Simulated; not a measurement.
# C7H9F9O4Si: single points with varied inputs, part 2 of 2

Gaussian basis; the settings change from run to run.

### 7 HSE06/def2-TZVPP

Set apart from the defaults: D3(BJ) dispersion, the search for lower states set to full.

in.yaml

```yaml
crystal:
  periodic: [false, false, false]
  atoms:
    - {symbol: C, position_ang: [-1.280261, 2.312163, 1.230672]}
    - {symbol: O, position_ang: [-0.576395, 1.785047, 0.120117]}
    - {symbol: Si, position_ang: [-0.105943, 0.256860, -0.065560]}
    - {symbol: O, position_ang: [0.698004, -0.164072, 1.279230]}
    - {symbol: C, position_ang: [1.104475, -1.442831, 1.657920]}
    - {symbol: C, position_ang: [0.964588, -1.581101, 3.158200]}
    - {symbol: F, position_ang: [1.364927, -2.802615, 3.533902]}
    - {symbol: F, position_ang: [-0.300871, -1.424722, 3.555485]}
    - {symbol: F, position_ang: [1.705563, -0.687148, 3.814942]}
    - {symbol: O, position_ang: [0.768274, 0.196916, -1.440962]}
    - {symbol: C, position_ang: [1.716072, 1.130347, -1.863583]}
    - {symbol: C, position_ang: [3.115254, 0.581511, -1.677945]}
    - {symbol: F, position_ang: [4.012439, 1.475269, -2.107335]}
    - {symbol: F, position_ang: [3.302620, -0.549846, -2.360835]}
    - {symbol: F, position_ang: [3.379830, 0.319880, -0.392565]}
    - {symbol: O, position_ang: [-1.273948, -0.863940, -0.253470]}
    - {symbol: C, position_ang: [-1.976253, -1.181067, -1.415534]}
    - {symbol: C, position_ang: [-3.305768, -0.456703, -1.461972]}
    - {symbol: F, position_ang: [-3.974283, -0.814350, -2.564480]}
    - {symbol: F, position_ang: [-4.069739, -0.742108, -0.406557]}
    - {symbol: F, position_ang: [-3.145672, 0.871079, -1.492847]}
    - {symbol: H, position_ang: [-2.320357, 1.976564, 1.218603]}
    - {symbol: H, position_ang: [-0.813734, 2.009891, 2.171710]}
    - {symbol: H, position_ang: [-1.259243, 3.399334, 1.154763]}
    - {symbol: H, position_ang: [2.155482, -1.608525, 1.403659]}
    - {symbol: H, position_ang: [0.495182, -2.228729, 1.200666]}
    - {symbol: H, position_ang: [1.581954, 1.331560, -2.929298]}
    - {symbol: H, position_ang: [1.649011, 2.075999, -1.317413]}
    - {symbol: H, position_ang: [-1.422651, -0.921834, -2.323110]}
    - {symbol: H, position_ang: [-2.188547, -2.252812, -1.426403]}
basis:
  gaussian: {orbitals: def2-TZVPP}
hamiltonian: {xc: {name: HSE06}, dispersion: d3bj}
scf: {lower_state_search: full}
output: {forces: true}
```

The run is started by

```
$ dft run in.yaml --threads 11 --pin off --events-out ev --progress --plain --max-ram 120832MiB --backend cuda --devices 0, --max-vram 75GiB
```

The program printed (excerpt; [...] marks lines left out):

```text
Functional definition: HSE06
  name "HSE06"
  cite "Heyd, Scuseria & Ernzerhof, J. Chem. Phys. 118, 8207 (2003) doi:10.1063/1.1564060"
  cite "Krukau, Vydrov, Izmaylov & Scuseria, J. Chem. Phys. 125, 224106 (2006) doi:10.1063/1.2404663"
  cite "Heyd & Scuseria, J. Chem. Phys. 120, 7274 (2004) doi:10.1063/1.1668634"
  cite "Ernzerhof & Perdew, J. Chem. Phys. 109, 3313 (1998) doi:10.1063/1.476928"
  cite "Perdew, Burke & Ernzerhof, Phys. Rev. Lett. 77, 3865 (1996) doi:10.1103/PhysRevLett.77.3865"
  parent pbe
[...]
  # The whole range is PBE's own exchange, as in plane waves. The composition of these papers is wPBEh.
[...]
4090 factors; their error is unknown
208 factors; integrals over basis functions are off by at most 2.2e-7 eV
[...]
Atom 20 at    -3.145672     0.871079    -1.492847 Å, force    -0.006965     0.002102    -0.004246 eV/Å
Atom 21 at    -2.320357     1.976564     1.218603 Å, force     0.020791     0.007406     0.000525 eV/Å
Atom 22 at    -0.813734     2.009891     2.171710 Å, force    -0.009814     0.006657    -0.018829 eV/Å
Atom 23 at    -1.259243     3.399334     1.154763 Å, force    -0.001206    -0.022692     0.002724 eV/Å
Atom 24 at     2.155482    -1.608525     1.403659 Å, force    -0.024170     0.004456     0.003836 eV/Å
Atom 25 at     0.495182    -2.228729     1.200666 Å, force     0.013639     0.017640     0.007882 eV/Å
Atom 26 at     1.581954     1.331560    -2.929298 Å, force     0.001190    -0.002361     0.023278 eV/Å
Atom 27 at     1.649011     2.075999    -1.317413 Å, force    -0.000974    -0.018268    -0.012193 eV/Å
Atom 28 at    -1.422651    -0.921834    -2.323110 Å, force    -0.009415    -0.006877     0.019183 eV/Å
Atom 29 at    -2.188547    -2.252812    -1.426403 Å, force     0.006323     0.023275    -0.001028 eV/Å
Dipole moment:    -0.067087     0.104540    -0.389483 e Å
```

Run time: 4.1 s. Hardware: 1 × H100 with 11 threads of AMD EPYC 7R13, shared host; peak host memory 2.8 GiB.

Largest force 0.035 eV/Å, dipole 1.96 D.

### 8 B2GP-PLYP/cc-pVTZ-DK

Set apart from the defaults: atoms shaken by 0.03 Å, relativity set to scalar.

in.yaml

```yaml
crystal:
  periodic: [false, false, false]
  atoms:
    - {symbol: C, position_ang: [-1.256067, 2.296152, 1.248458]}
    - {symbol: O, position_ang: [-0.520834, 1.774450, 0.109329]}
    - {symbol: Si, position_ang: [-0.068091, 0.259758, -0.033474]}
    - {symbol: O, position_ang: [0.687111, -0.122594, 1.296814]}
    - {symbol: C, position_ang: [1.106929, -1.459681, 1.654385]}
    - {symbol: C, position_ang: [0.926885, -1.534433, 3.169837]}
    - {symbol: F, position_ang: [1.352927, -2.784921, 3.530432]}
    - {symbol: F, position_ang: [-0.320775, -1.463425, 3.583184]}
    - {symbol: F, position_ang: [1.705180, -0.680305, 3.879347]}
    - {symbol: O, position_ang: [0.767898, 0.172979, -1.455518]}
    - {symbol: C, position_ang: [1.695759, 1.169074, -1.851257]}
    - {symbol: C, position_ang: [3.125756, 0.583589, -1.669739]}
    - {symbol: F, position_ang: [3.991169, 1.501726, -2.140119]}
    - {symbol: F, position_ang: [3.317269, -0.544538, -2.364112]}
    - {symbol: F, position_ang: [3.371468, 0.237052, -0.451845]}
    - {symbol: O, position_ang: [-1.279637, -0.850333, -0.259030]}
    - {symbol: C, position_ang: [-1.974011, -1.157800, -1.394154]}
    - {symbol: C, position_ang: [-3.367987, -0.425828, -1.437599]}
    - {symbol: F, position_ang: [-3.944103, -0.799764, -2.559160]}
    - {symbol: F, position_ang: [-4.076574, -0.719017, -0.438762]}
    - {symbol: F, position_ang: [-3.108214, 0.907009, -1.465788]}
    - {symbol: H, position_ang: [-2.331130, 1.942710, 1.203636]}
    - {symbol: H, position_ang: [-0.828473, 2.053527, 2.161945]}
    - {symbol: H, position_ang: [-1.294929, 3.379828, 1.141484]}
    - {symbol: H, position_ang: [2.196766, -1.616754, 1.374251]}
    - {symbol: H, position_ang: [0.492424, -2.148265, 1.170299]}
    - {symbol: H, position_ang: [1.635484, 1.333907, -2.933655]}
    - {symbol: H, position_ang: [1.643141, 2.075242, -1.362980]}
    - {symbol: H, position_ang: [-1.443708, -0.973559, -2.357184]}
    - {symbol: H, position_ang: [-2.180919, -2.254027, -1.392229]}
basis:
  gaussian: {orbitals: cc-pVTZ-DK}
hamiltonian: {xc: {name: B2GP-PLYP}, pseudopotentials: {relativity: scalar}}
```

Same command.

The program printed (excerpt; [...] marks lines left out):

```text
Functional definition: B2GP-PLYP
  name "B2GP-PLYP"
  cite "Karton, Tarnopolsky, Lamère, Schatz & Martin, J. Phys. Chem. A 112, 12868 (2008) doi:10.1021/jp801805p"
  cite "Becke, Phys. Rev. A 38, 3098 (1988) doi:10.1103/PhysRevA.38.3098"
  cite "Lee, Yang & Parr, Phys. Rev. B 37, 785 (1988) doi:10.1103/PhysRevB.37.785"
[...]
4605 factors; integrals over basis functions are off by at most 1.2e-3 eV
[...]
mean field -47905.86345217 eV, -1760.5080101067 hartree, gradient 3.5e-6 eV, S^2 0.000000; 0 other end points of the search recorded, 0 dependent functions left out
25 core orbitals not correlated: weight in the atoms' cores, before any rotation towards them, 1.000 or more for the frozen orbitals, at most 0.000 for the correlated occupied ones
reference -47905.86362677 eV, -1760.5080165231 hartree; 64, 64 occupied and 671, 671 virtual orbitals, 4605 factors
second order -136.55850136 eV of doubles, -0.00000000 eV of singles
Total energy: -47955.02468726 eV, -1762.3146521736 hartree
Relativity: scalar
```

Wall time 5.5 s (1 × H100 with 11 threads of AMD EPYC 7R13, shared host); peak host memory 5.1 GiB.

### 9 B2PLYP/6-31G

Set apart from the defaults: a point charge of 1.00 e beside it.

in.yaml

```yaml
crystal:
  periodic: [false, false, false]
  atoms:
    - {symbol: C, position_ang: [-1.280261, 2.312163, 1.230672]}
    - {symbol: O, position_ang: [-0.576395, 1.785047, 0.120117]}
    - {symbol: Si, position_ang: [-0.105943, 0.256860, -0.065560]}
    - {symbol: O, position_ang: [0.698004, -0.164072, 1.279230]}
    - {symbol: C, position_ang: [1.104475, -1.442831, 1.657920]}
    - {symbol: C, position_ang: [0.964588, -1.581101, 3.158200]}
    - {symbol: F, position_ang: [1.364927, -2.802615, 3.533902]}
    - {symbol: F, position_ang: [-0.300871, -1.424722, 3.555485]}
    - {symbol: F, position_ang: [1.705563, -0.687148, 3.814942]}
    - {symbol: O, position_ang: [0.768274, 0.196916, -1.440962]}
    - {symbol: C, position_ang: [1.716072, 1.130347, -1.863583]}
    - {symbol: C, position_ang: [3.115254, 0.581511, -1.677945]}
    - {symbol: F, position_ang: [4.012439, 1.475269, -2.107335]}
    - {symbol: F, position_ang: [3.302620, -0.549846, -2.360835]}
    - {symbol: F, position_ang: [3.379830, 0.319880, -0.392565]}
    - {symbol: O, position_ang: [-1.273948, -0.863940, -0.253470]}
    - {symbol: C, position_ang: [-1.976253, -1.181067, -1.415534]}
    - {symbol: C, position_ang: [-3.305768, -0.456703, -1.461972]}
    - {symbol: F, position_ang: [-3.974283, -0.814350, -2.564480]}
    - {symbol: F, position_ang: [-4.069739, -0.742108, -0.406557]}
    - {symbol: F, position_ang: [-3.145672, 0.871079, -1.492847]}
    - {symbol: H, position_ang: [-2.320357, 1.976564, 1.218603]}
    - {symbol: H, position_ang: [-0.813734, 2.009891, 2.171710]}
    - {symbol: H, position_ang: [-1.259243, 3.399334, 1.154763]}
    - {symbol: H, position_ang: [2.155482, -1.608525, 1.403659]}
    - {symbol: H, position_ang: [0.495182, -2.228729, 1.200666]}
    - {symbol: H, position_ang: [1.581954, 1.331560, -2.929298]}
    - {symbol: H, position_ang: [1.649011, 2.075999, -1.317413]}
    - {symbol: H, position_ang: [-1.422651, -0.921834, -2.323110]}
    - {symbol: H, position_ang: [-2.188547, -2.252812, -1.426403]}
basis:
  gaussian: {orbitals: 6-31G, point_charges: [{charge: 1.00, position_ang: [7.199, 0.810, 0.964]}]}
hamiltonian: {xc: {name: B2PLYP}}
```

The run is started by

```
$ dft run in.yaml --threads 11 --pin off --events-out ev --progress --plain --max-ram 120832MiB --backend cpu
```

The program printed (excerpt; [...] marks lines left out):

```text
Functional definition: B2PLYP
  name "B2PLYP"
  cite "Grimme, J. Chem. Phys. 124, 034108 (2006) doi:10.1063/1.2148954"
  cite "Becke, Phys. Rev. A 38, 3098 (1988) doi:10.1103/PhysRevA.38.3098"
  cite "Lee, Yang & Parr, Phys. Rev. B 37, 785 (1988) doi:10.1103/PhysRevB.37.785"
[...]
2292 factors; integrals over basis functions are off by at most 2.0e-4 eV
[...]
mean field -47847.14113925 eV, -1758.3500049105 hartree, gradient 7.7e-6 eV, S^2 0.000000; 0 other end points of the search recorded, 0 dependent functions left out
25 core orbitals not correlated: weight in the atoms' cores, before any rotation towards them, 1.000 or more for the frozen orbitals, at most 0.000 for the correlated occupied ones
reference -47847.14132481 eV, -1758.3500117296 hartree; 64, 64 occupied and 122, 122 virtual orbitals, 2292 factors
second order -74.64846891 eV of doubles, -0.00000000 eV of singles
Total energy: -47867.29641142 eV, -1759.0906975008 hartree
```

Wall time 4.3 s (11 threads of AMD EPYC 7R13, shared host); peak memory 2.8 GiB.

### 10 wB97X/aug-cc-pVDZ

Changes to in.yaml since step 9:

```diff
@@ -34,3 +34,3 @@
 basis:
-  gaussian: {orbitals: 6-31G, point_charges: [{charge: 1.00, position_ang: [7.199, 0.810, 0.964]}]}
-hamiltonian: {xc: {name: B2PLYP}}
+  gaussian: {orbitals: aug-cc-pVDZ}
+hamiltonian: {xc: {name: wB97X}}
```

The run is started by

```
$ dft run in.yaml --threads 11 --pin off --events-out ev --progress --plain --max-ram 120832MiB --backend cuda --devices 0, --max-vram 75GiB
```

The program printed (excerpt; [...] marks lines left out):

```text
Functional definition: wB97X
  name "wB97X"
  cite "Chai & Head-Gordon, J. Chem. Phys. 128, 084106 (2008) doi:10.1063/1.2834918"
  cite "Becke, J. Chem. Phys. 107, 8554 (1997) doi:10.1063/1.475007"
[...]
  # The coefficients of nought are those of the uniform gas.
[...]
      + exact_x_lr(omega)
[...]
      + integral(e_c_pw_opposite_spin*poly(b97_u_opposite, 1, cos1, cos2, cos3, cos4))
4848 factors; their error is unknown
1759 factors; integrals over basis functions are off by at most 2.1e-6 eV
[...]
mean field -47924.24501207 eV, -1761.1835199734 hartree, gradient 2.3e-5 eV, S^2 0.000000; 0 other end points of the search recorded, 0 dependent functions left out
reference -47924.24490066 eV, -1761.1835158794 hartree; 89, 89 occupied and 479, 479 virtual orbitals, 4848 factors
Total energy: -47924.24490066 eV, -1761.1835158794 hartree
```

Wall time 4 s (1 × H100 with 11 threads of AMD EPYC 7R13, shared host); peak host memory 2.8 GiB.

### 11 The runs in one table

| level | charge | multiplicity | geometry | functions | energy (eV) | time |
| --- | --- | --- | --- | --- | --- | --- |
| wB97/x2c-TZVPPall | 0 | 1 | relaxed, point charge | 788 | -47937.174 | 19 s |
| BLYP/def2-TZVPP | 1 | 2 | relaxed | 788 | -47932.216 | 11 s |
| B3LYP/cc-pVTZ-DK | 0 | 1 | relaxed | 760 | -47992.802 | 3 s |
| r2SCAN50/cc-pVDZ | 0 | 1 | relaxed | 343 | -47902.079 | 2.2 s |
| B97/x2c-TZVPPall | 1 | 2 | relaxed | 788 | -47968.136 | 23 s |
| HSE06/def2-TZVPP | 0 | 1 | relaxed | 788 | -47901.750 | 4.1 s |
| B2GP-PLYP/cc-pVTZ-DK | 0 | 1 | shaken | 760 | -47955.025 | 5.5 s |
| B2PLYP/6-31G | 0 | 1 | relaxed, point charge | 211 | -47867.296 | 4.3 s |
| wB97X/aug-cc-pVDZ | 0 | 1 | relaxed | 568 | -47924.245 | 4 s |

### 12 Outcome

What follows sums up all 2 parts.

```
                                         quantity                    value
                                             runs                        9
                                         quickest  r2SCAN50/cc-pVDZ, 2.2 s
                                          slowest   B97/x2c-TZVPPall, 23 s
spread of total energies, same state and geometry                  91.1 eV
                  dipole, same state and geometry           1.96 to 2.08 D
```

In words: B97/x2c-TZVPPall took 10 times as long as r2SCAN50/cc-pVDZ. The jobs differ in tasks and options as well as level. Total energies at one charge and spin differ by 91 eV between levels, so only differences within one level mean anything. Some of these runs are scalar-relativistic and others not, which shifts the totals of all-electron atoms past neon by eV; core potentials, where a basis has them, take the core out of the total altogether. At the PBE0-D4/def2-TZVP geometry and in the same state, runs without warnings or point charges leave forces up to 1.05 eV/Å (r2SCAN50/cc-pVDZ).
